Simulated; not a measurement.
# ZrSnSe3: a closer look at a trial structure

Aim: for this structure of ZrSnSe3, compute bands, density of states and charges, tighten the relaxation, compute its phonons and get the carriers' masses.

Method: DFT PBE, scalar-relativistic, plane waves, PAW.

1 further run of the same task is left out (it didn't finish).

### 1 The starting structure

The structure is tetragonal, space group P4mm (No. 99). Conventional cell: a = 5.058 Å, b = 5.058 Å, c = 6.120 Å, α = 90.00°, β = 90.00°, γ = 90.00°. Zr (site symmetry 4mm) has 5 Se at 2.42 to 2.69 Å as nearest neighbours. Sn (site symmetry 4mm) is surrounded by 4 Se at 2.94 Å. Se (site symmetry 2mm) is surrounded by 2 Zr at 2.69 Å and 2 Sn at 2.94 Å. Se (site symmetry 4mm) is surrounded by 1 Zr at 2.42 Å.

As a file:

```cif
data_structure
_symmetry_space_group_name_H-M 'P 1'
_symmetry_Int_Tables_number 1
_cell_length_a 5.0583
_cell_length_b 5.0583
_cell_length_c 6.1195
_cell_angle_alpha 90.000
_cell_angle_beta 90.000
_cell_angle_gamma 90.000
_cell_volume 156.58
loop_
_atom_site_label
_atom_site_type_symbol
_atom_site_fract_x
_atom_site_fract_y
_atom_site_fract_z
_atom_site_occupancy
Zr1 Zr 0.50000 0.50000 0.54847 1
Sn1 Sn 0.00000 0.00000 0.15217 1
Se1 Se 0.50000 0.00000 0.39675 1
Se2 Se 0.50000 0.50000 0.94346 1
Se3 Se 0.00000 0.50000 0.39675 1
```

The cell was relaxed beforehand at this level, from a database cell with other species swapped in; it needn't be the stable form of this composition. At a tolerance of 0.02 Å it has space group P4mm (No. 99); it has 31.32 Å³/atom, an uncorrected energy of -0.79 eV/atom over the elements.

### 2 Electronic structure at the relaxed geometry

input.yaml reads:

```yaml
crystal:
  lattice:
    - [5.0583312427, 0.0, 0.0]
    - [0.0, 5.0583312427, 0.0]
    - [0.0, 0.0, 6.1195197698]
  atoms:
    - { symbol: Zr, position: [0.5, 0.5, 0.5484701477] }
    - { symbol: Sn, position: [0.0, 0.0, 0.1521656003] }
    - { symbol: Se, position: [0.5, 0.0, 0.3967529755] }
    - { symbol: Se, position: [0.5, 0.5, 0.943458251] }
    - { symbol: Se, position: [0.0, 0.5, 0.3967529755] }
basis:
  ecutwfc: 420
kpoints:
  mp_grid: { grid: [6, 6, 6] }
  band_path:
    path:
      - [[0.0, 0.0, 0.0], [0.0, 0.5, 0.0], [0.5, 0.5, 0.0], [0.0, 0.0, 0.0], [0.0, 0.0, 0.5], [0.0, 0.5, 0.5], [0.5, 0.5, 0.5], [0.0, 0.0, 0.5]]
      - [[0.0, 0.5, 0.0], [0.0, 0.5, 0.5]]
      - [[0.5, 0.5, 0.0], [0.5, 0.5, 0.5]]
    npoints: 14
hamiltonian:
  xc: pbe
scf:
  occupations: { method: gaussian, width: 0.02 }
  n_extra_bands: 12
output:
  forces: true
  stress: true
  eigenvalues: true
  populations: true
  dos: { projected: true, de: 0.02, nscf_kmesh: { grid: [9, 9, 9] } }
  bader: true
  write_density: true
  write_potential: true
  elf: true
  volumetric_format: npy
```

On the command line:

```sh
dft run input.yaml --threads 1 --pin off --max-ram 2560MiB --backend cpu --events-out ev --progress --plain --runs-dir out
```

Standard output:

```text
Warning: RAYON_NUM_THREADS=1 ignored (pool sized by the plan → 1); use --threads N
scf.n_extra_bands = 12 over 37 filled bands (N_el = 74.0): the run solves 49 bands
Engine: dft, x86_64-unknown-linux-gnu
Pseudopotentials: kind: paw
Pseudopotential: Zr, paw, valence charge 12, recommended cutoff 420 eV (normal), Zr.paw
Pseudopotential: Sn, paw, valence charge 14, recommended cutoff 420 eV (normal), Sn.paw
Pseudopotential: Se, paw, valence charge 16, recommended cutoff 420 eV (normal), Se.paw
Functional definition: PBE
  parameter kappa = 0.804
  parameter beta = 0.06672455060314922
  exchange = pbe_x(kappa = kappa, mu = beta*pi^2/3)
  correlation = pbe_c(beta = beta)
Crystal: 5 atoms, lattice volume = 156.578 Å³
Basis set: ecut = 420 eV, 3081 PW (Γ), exchange–correlation on 72×72×90 points (8 copies of the dense FFT grid, shifted against one another)
Bands: 49, of which v1, the nominal top of the filled ones, is band 37 counted from 1 (36 counted from 0)
Symmetry: 8 space group operations
Space group: P4mm (ITA 99), of the structure as read, at distance tolerance 5.4e-5 Å
k-points: 40 of 216 (time reversal used)
Non-local potential: Zr, projectors of the file, l = 0: 3, l = 1: 2, l = 2: 2, l = 3: 2
Non-local potential: Sn, projectors of the file, l = 0: 2, l = 1: 2, l = 2: 2, l = 3: 2
Non-local potential: Se, projectors of the file, l = 0: 2, l = 1: 2, l = 2: 3, l = 3: 1
PAW form: soft (Blöchl's): semilocal exchange-correlation on the pseudo side does not see the compensation charge
PAW one-centre angular grid: Zr, 590 points (default); XC on 64 Gauss nodes
PAW one-centre angular grid: Sn, 590 points (default); XC on 64 Gauss nodes
PAW one-centre angular grid: Se, 590 points (default); XC on 64 Gauss nodes
Initial density: superposition of atomic densities (neutral atoms: chi_scale 0, normalization atom), corrected by the library's trained network
Initial wavefunctions: pseudopotential atomic-orbital guess
Functional: x = pbe(κ = 0.804, μ = 0.2195149727645171), c = pbe(β = 0.06672455060314922)
SCF iter   1: F=—  HF=-26619.240783 eV  |F-HF|=—  |Δ(HF+E_count)|=         —  Δρ=3.07e-3  dr2=5.20e-2  ethr=1.77e-3  ⟨swp⟩=6.2  Hψ=7330  notcnv=0  defer=24
preconditioner: auto → Resta (q_TF=auto, 2.408 Å⁻¹)  ε∞=3.8  [insulator: Δε(μ)=0.917 eV  Ē_g=9.090 eV  σ=0.020 eV  W_gap=1.00  n_scr=36 (ndim 8)  ℏωp=15.1 eV  f_vac=0.140  D(μ)=0.00/eV (n_scr^D=0)  ε∞_Penn≈3.8]
SCF iter   2: F=—  HF=-26619.234312 eV  |F-HF|=—  |Δ(HF+E_count)|=   6.47e-3  Δρ=1.37e-3  dr2=4.52e-3  ethr=7.02e-5  ⟨swp⟩=2.5  Hψ=2866  notcnv=0  defer=158
SCF iter   3: F=—  HF=-26619.234467 eV  |F-HF|=—  |Δ(HF+E_count)|=   1.55e-4  Δρ=6.64e-4  dr2=1.35e-3  ethr=6.11e-6  ⟨swp⟩=2.4  Hψ=2959  notcnv=0  defer=158
SCF iter   4: F=—  HF=-26619.234863 eV  |F-HF|=—  |Δ(HF+E_count)|=   3.96e-4  Δρ=2.40e-4  dr2=1.26e-4  ethr=1.83e-6  ⟨swp⟩=2.0  Hψ=2460  notcnv=0  defer=158
SCF iter   5: F=—  HF=-26619.234980 eV  |F-HF|=—  |Δ(HF+E_count)|=   1.17e-4  Δρ=6.60e-5  dr2=1.61e-5  ethr=1.70e-7  ⟨swp⟩=2.5  Hψ=3131  notcnv=0  defer=158
SCF iter   6: F=—  HF=-26619.234957 eV  |F-HF|=—  |Δ(HF+E_count)|=   2.33e-5  Δρ=3.46e-5  dr2=3.29e-6  ethr=2.18e-8  ⟨swp⟩=2.0  Hψ=3242  notcnv=0  defer=158
SCF iter   7: F=—  HF=-26619.234963 eV  |F-HF|=—  |Δ(HF+E_count)|=   6.07e-6  Δρ=1.21e-5  dr2=4.26e-7  ethr=4.44e-9  ⟨swp⟩=2.0  Hψ=3242  notcnv=0  defer=158
SCF iter   8: F=-26619.234964 eV  HF=-26619.234964 eV  |F-HF|=8.62e-8  |Δ(HF+E_count)|=   7.16e-7  Δρ=4.99e-6  dr2=6.81e-8  ethr=1.35e-10  ⟨swp⟩=15.4  Hψ=15606  notcnv=0
SCF 1 converged in 8 iterations: F = -26619.234964 eV  dr2 = 6.81e-8
  Residual-converged pass: ⟨swp⟩=1.0  Hψ=2120  notcnv=0  max |occ|·‖R‖ = 7.0e-9 eV (tolerance 1.0e-8 eV)  dr2=6.81e-8  dr2_onsite=2.20e-8  max |Δocc| = 2.7e-235
NSCF: frozen V_eff on 129 k-points
NSCF: frozen V_eff on 75 k-points
SCF converged after 8 iterations
Free energy (F): -26619.234964 eV
Harris-Foulkes:  -26619.234964 eV  (|F-HF|=8.62e-8)
Internal energy: -26619.234964 eV  (E = F + TS)
E sigma→0 (E₀):  -26619.234964 eV
Fermi energy:    6.897756 eV
--- Per-component energies (eV) ---
  E_band       = -1524.472392
  E_kinetic    = 871.981632
  E_local      = -10606.250789  (includes V_loc(G=0)·N_el)
  E_nonlocal   = -1742.455754
  E_hartree    = 5151.779603
  E_xc         = -857.172862
  E_vxc        = -581.230134  (∫ρ·V_xc dr)
  E_paw        = -12819.013193  (= ΣΔE_a)
  E_vpaw       = 229.917505  (= ΣTr[D̂ρ^β])
  E_aug_tail   = -0.001764  (compensation charges beyond the density's cutoff)
  E_ewald      = -6618.101838
  E_smearing   = -0.000000  (= −TS)
  E_closure    = -0.000000  (closes the sum)
  Σ components = -26619.234964   (vs F -26619.234964, Δ=0.00e0)
--- Forces (eV/Å), atoms counted from 1 ---
  atom   1  Zr     0.00000000     0.00000000     0.00467216
  atom   2  Sn    -0.00000000     0.00000000    -0.00290419
  atom   3  Se     0.00000000     0.00000000     0.00398751
  atom   4  Se    -0.00000000     0.00000000    -0.00974267
  atom   5  Se    -0.00000000     0.00000000     0.00398751
  max |Σ_I F_I| component: 3.20e-7 eV/Å
--- Stress (GPa, compression-positive) ---
        0.010527       0.000000       0.000000
        0.000000       0.010527       0.000000
        0.000000       0.000000      -0.037599
  P = ⅓ Tr σ = -0.0055 GPa (-0.055 kbar)
--- Band table (eV; the first three rows and the last of 40) ---
  k-point 0: bands = ["-42.7787", "-40.5373", "-40.5367", "-40.5302", "-40.5279", "-40.5164", "-40.5164", "-40.4971", "-40.4971", "-40.4950", "-40.4949", "-39.8282", "-39.8279", "-39.8075", "-39.8050", "-39.8050", "-20.8406", "-20.8406", "-20.7858", "-14.9783", "-14.9753", "-14.9753", "-14.9587", "-14.9481", "-6.6918", "-5.4380", "-4.8383", "0.4703", "2.5038", "2.5038", "4.0895", "4.6288", "4.9192", "4.9192", "5.2047", "5.5861", "5.5861", "7.3521", "7.6455", "9.2117", "9.2117", "9.7472", "9.9933", "10.5301", "10.5301", "11.5598", "12.4511", "12.5112", "14.1501"]
  k-point 1: bands = ["-42.7787", "-40.5373", "-40.5367", "-40.5302", "-40.5279", "-40.5164", "-40.5164", "-40.4971", "-40.4971", "-40.4950", "-40.4949", "-39.8282", "-39.8279", "-39.8076", "-39.8050", "-39.8050", "-20.8405", "-20.8405", "-20.7860", "-14.9783", "-14.9753", "-14.9753", "-14.9587", "-14.9481", "-6.6766", "-5.4375", "-4.8464", "0.4530", "2.4916", "2.4916", "4.0631", "4.6057", "4.9424", "4.9424", "5.1171", "5.5864", "5.5864", "7.3558", "7.5942", "9.2280", "9.2280", "10.0228", "10.0709", "10.4634", "10.4634", "11.5757", "12.6562", "12.6937", "14.0458"]
  k-point 2: bands = ["-42.7787", "-40.5373", "-40.5367", "-40.5302", "-40.5279", "-40.5164", "-40.5164", "-40.4971", "-40.4971", "-40.4950", "-40.4949", "-39.8282", "-39.8279", "-39.8076", "-39.8050", "-39.8050", "-20.8405", "-20.8405", "-20.7864", "-14.9782", "-14.9753", "-14.9753", "-14.9587", "-14.9481", "-6.6453", "-5.4365", "-4.8635", "0.4227", "2.4676", "2.4676", "3.9153", "4.5607", "4.9935", "4.9935", "5.1097", "5.5798", "5.5798", "7.3634", "7.4592", "9.2758", "9.2758", "10.0751", "10.3250", "10.3250", "10.4814", "11.9982", "13.0949", "13.2207", "13.8666"]
  k-point 39: bands = ["-42.7775", "-40.5378", "-40.5378", "-40.5291", "-40.5291", "-40.5166", "-40.5163", "-40.4968", "-40.4962", "-40.4954", "-40.4954", "-39.8282", "-39.8279", "-39.8076", "-39.8051", "-39.8051", "-20.8523", "-20.8523", "-20.7853", "-14.9778", "-14.9778", "-14.9768", "-14.9517", "-14.9493", "-5.7601", "-5.7601", "-4.8032", "-0.8384", "1.7621", "3.3458", "3.3458", "3.6793", "3.9329", "4.4611", "5.9900", "5.9900", "6.4433", "8.1738", "8.1738", "8.3993", "9.5436", "10.3198", "10.3198", "11.1355", "11.3890", "13.2291", "13.2291", "13.5047", "14.0602"]
--- Löwdin populations: 5 sites ---
  site symbol       q [e]
     0     Zr     11.2172
     1     Sn     13.4661
     2     Se     16.3703
     3     Se     16.4079
     4     Se     16.3703
  spilling = 0.002272 (of n_electrons = 74.000000)
--- Bader charges: 5 sites ---
  site symbol  charge [e]  shift [e]
     0     Zr      1.8627     0.0009
     1     Sn      0.9888     0.0000
     2     Se     -0.9804     0.0003
     3     Se     -0.8906     0.0003
     4     Se     -0.9804     0.0003
  estimated error of the sums over rays = 6.4e-4 e
```

Wall time 2.9 min (1 thread of AMD EPYC 7R43 (Zen 3), shared host); peak memory 0.85 GiB.

By site:

```tsv
atom	Löwdin electrons	Bader charge (e)	Bader volume (Å³)
Zr1	11.22	+1.86	15.9
Sn2	13.47	+0.99	30.6
Se3	16.37	-0.98	33.2
Se4	16.41	-0.89	42.3
Se5	16.37	-0.98	33.2
```

The Löwdin counts miss 0.17 of the 74 electrons, which the atomic orbitals do not span, so they are no charges.

bands.tsv at the labelled points (eV, zero at the valence-band top; the bands nearest the gap):

```
point  band 34  band 35  band 36  band 37  band 38  band 39  band 40  band 41
    Γ    -1.53    -1.24    -0.86    -0.86     0.91     1.20     2.77     2.77
    X    -1.81    -1.29    -1.06    -0.34     1.63     1.88     1.88     2.32
    M    -1.56    -1.56    -1.54     0.00     1.31     1.51     2.23     2.23
    Γ    -1.53    -1.24    -0.86    -0.86     0.91     1.20     2.77     2.77
    Z    -1.42    -1.28    -0.87    -0.87     0.92     0.93     2.87     2.87
    R    -1.79    -1.01    -0.78    -0.52     1.37     2.31     2.78     3.18
    A    -1.98    -0.45    -0.45     0.00     1.73     1.73     1.96     3.10
    Z    -1.42    -1.28    -0.87    -0.87     0.92     0.93     2.87     2.87
    X    -1.81    -1.29    -1.06    -0.34     1.63     1.88     1.88     2.32
    R    -1.79    -1.01    -0.78    -0.52     1.37     2.31     2.78     3.18
    M    -1.56    -1.56    -1.54     0.00     1.31     1.51     2.23     2.23
    A    -1.98    -0.45    -0.45     0.00     1.73     1.73     1.96     3.10
```

Highest filled and lowest empty level along the path:

```
distance (1/Å)  highest filled (eV)  lowest empty (eV)
          0.00                -0.86               0.91
          0.18                -1.00               1.17
          0.35                -0.73               1.50
          0.53                -0.39               1.62
          0.71                -0.44               1.65
          0.89                -1.01               1.57
          1.06                -0.38               1.38
          1.24                 0.00               1.31
          1.49                -0.59               1.37
          1.74                -0.83               1.28
          2.00                -0.86               1.01
          2.19                -0.86               0.91
          2.34                -0.86               0.91
          2.49                -0.87               0.92
          2.63                -0.87               0.92
          2.81                -0.70               1.11
          2.99                -0.64               1.33
          3.17                -0.55               1.37
          3.34                -0.52               1.39
          3.52                -0.50               1.52
          3.70                -0.35               1.66
          3.88                 0.00               1.73
          4.13                -0.55               1.70
          4.38                -0.84               1.37
          4.63                -0.79               0.99
          4.79                -0.34               1.62
          4.94                -0.42               1.55
          5.08                -0.50               1.44
          5.23                -0.52               1.37
          5.34                 0.00               1.35
          5.49                 0.00               1.57
          5.63                 0.00               1.83
          5.78                 0.00               1.73
```

States per cell in windows of 1 eV, from dos.tsv and pdos.tsv (zero at the valence-band top):

| from | to | total | Zr 4d | Sn 5s | Sn 5p | Se 4p |
| --- | --- | --- | --- | --- | --- | --- |
| -7 | -6 | 1.73 | 0.02 | 1.17 | 0.01 | 0.43 |
| -6 | -5 | 0.00 | 0.00 | 0.00 | 0.00 | 0.00 |
| -5 | -4 | 0.60 | 0.03 | 0.00 | 0.01 | 0.46 |
| -4 | -3 | 4.51 | 0.65 | 0.07 | 0.57 | 3.05 |
| -3 | -2 | 3.46 | 0.60 | 0.14 | 0.26 | 2.33 |
| -2 | -1 | 6.00 | 0.84 | 0.13 | 0.34 | 4.47 |
| -1 | 0 | 3.44 | 0.33 | 0.13 | 0.16 | 2.74 |
| 0 | 1 | 0.03 | 0.02 | 0.00 | 0.00 | 0.00 |
| 1 | 2 | 3.76 | 2.16 | 0.01 | 1.12 | 0.26 |
| 2 | 3 | 4.21 | 2.12 | 0.01 | 0.81 | 0.80 |
| 3 | 4 | 5.09 | 1.43 | 0.03 | 1.62 | 1.42 |
| 4 | 5 | 2.42 | 0.79 | 0.02 | 0.54 | 0.79 |
| 5 | 6 | 0.78 | 0.24 | 0.00 | 0.05 | 0.23 |

A further 54 or so states lie below the table's range.

Density in a lattice plane of the grid's cell (edges 5.06 and 6.12 Å, at 0.500 of the third edge), which holds Zr and Se.

Ten even steps from '0' (0.01 e/Å³) to '9' (41.47 e/Å³):
```
00000000159510000000
00000000135310000000
00000000001000000000
00000000000000000000
00000000000000000000
00000000000000000000
00000000000000000000
00000000000000000000
00000000000000000000
00000000000000000000
42000000000000000002
95100000000000000015
53000000000000000003
00000000000000000000
00000000000000000000
00000000000000000000
00000000000000000000
00000000000000000000
00000000000000000000
00000000023200000000
```
Columns run along the first of these edges and rows up along the second, over one cell in 20 and 20 even steps from the bottom left corner. Atoms in the plane (fractional): Zr at (0.50, 0.55), Se at (0.50, 0.94), Se at (0.00, 0.40).

ELF in the same plane.

Ten even steps from ' ' (0.01) to '@' (0.86):
```
      --**%%@@@@**::..::**@@@@%%**--    
    ..--**%%%%%%##==::==##%%%%%%**--..  
    ..--**%%%%@@%%######%%@@%%%%**--..  
      ::==##%%%%%%%%%%%%%%%%%%##==::    
      ..::==++++++++++++++++++==::..    
::::..........::--======--::..........::
****++--..  ..==##%%%%%%##==..  ..--++**
%%%%%%##--..--%%@@##==##@@%%--..--##%%%%
@@@@@@@@**::==%%%%--  --%%%%==::**@@@@@@
%%%%@@@@%%==--##%%##==##%%##--==%%@@@@%%
--++%%@@@@**::==%%@@@@@@%%==::**@@@@%%++
..::**@@@@##--..==**##**==..--##@@@@**::
--==##@@%%##--......::......--##%%@@##==
##%%%%%%%%++::              ::++%%%%%%%%
@@@@%%%%**--..      ..      ..--**%%%%@@
%%%%##++::..  ..::======::..  ..::++##%%
++++--..  ..::++##%%%%%%##++::..  ..--++
....      --**%%@@@@@@@@@@%%**--      ..
        ::**%%@@@@@@%%@@@@@@%%**::      
      ::++%%@@@@%%**==**%%@@@@%%++::    
```
Columns run along the first of these edges and rows up along the second, over one cell in 20 and 20 even steps from the bottom left corner. Atoms in the plane (fractional): Zr at (0.50, 0.55), Se at (0.50, 0.94), Se at (0.00, 0.40).

Both are smooth fields of the valence electrons: close to the nuclei they are not physical.

Maxima of ELF outside the ion cores: 0.84 beside Se, off the lines to its neighbours, 0.9 Å from Se; 0.83 in the shell around Se, 0.9 Å from Se; 0.70 beside Sn, off the lines to its neighbours, 1.5 Å from Sn.

(Part 1 of 3 ends here.)
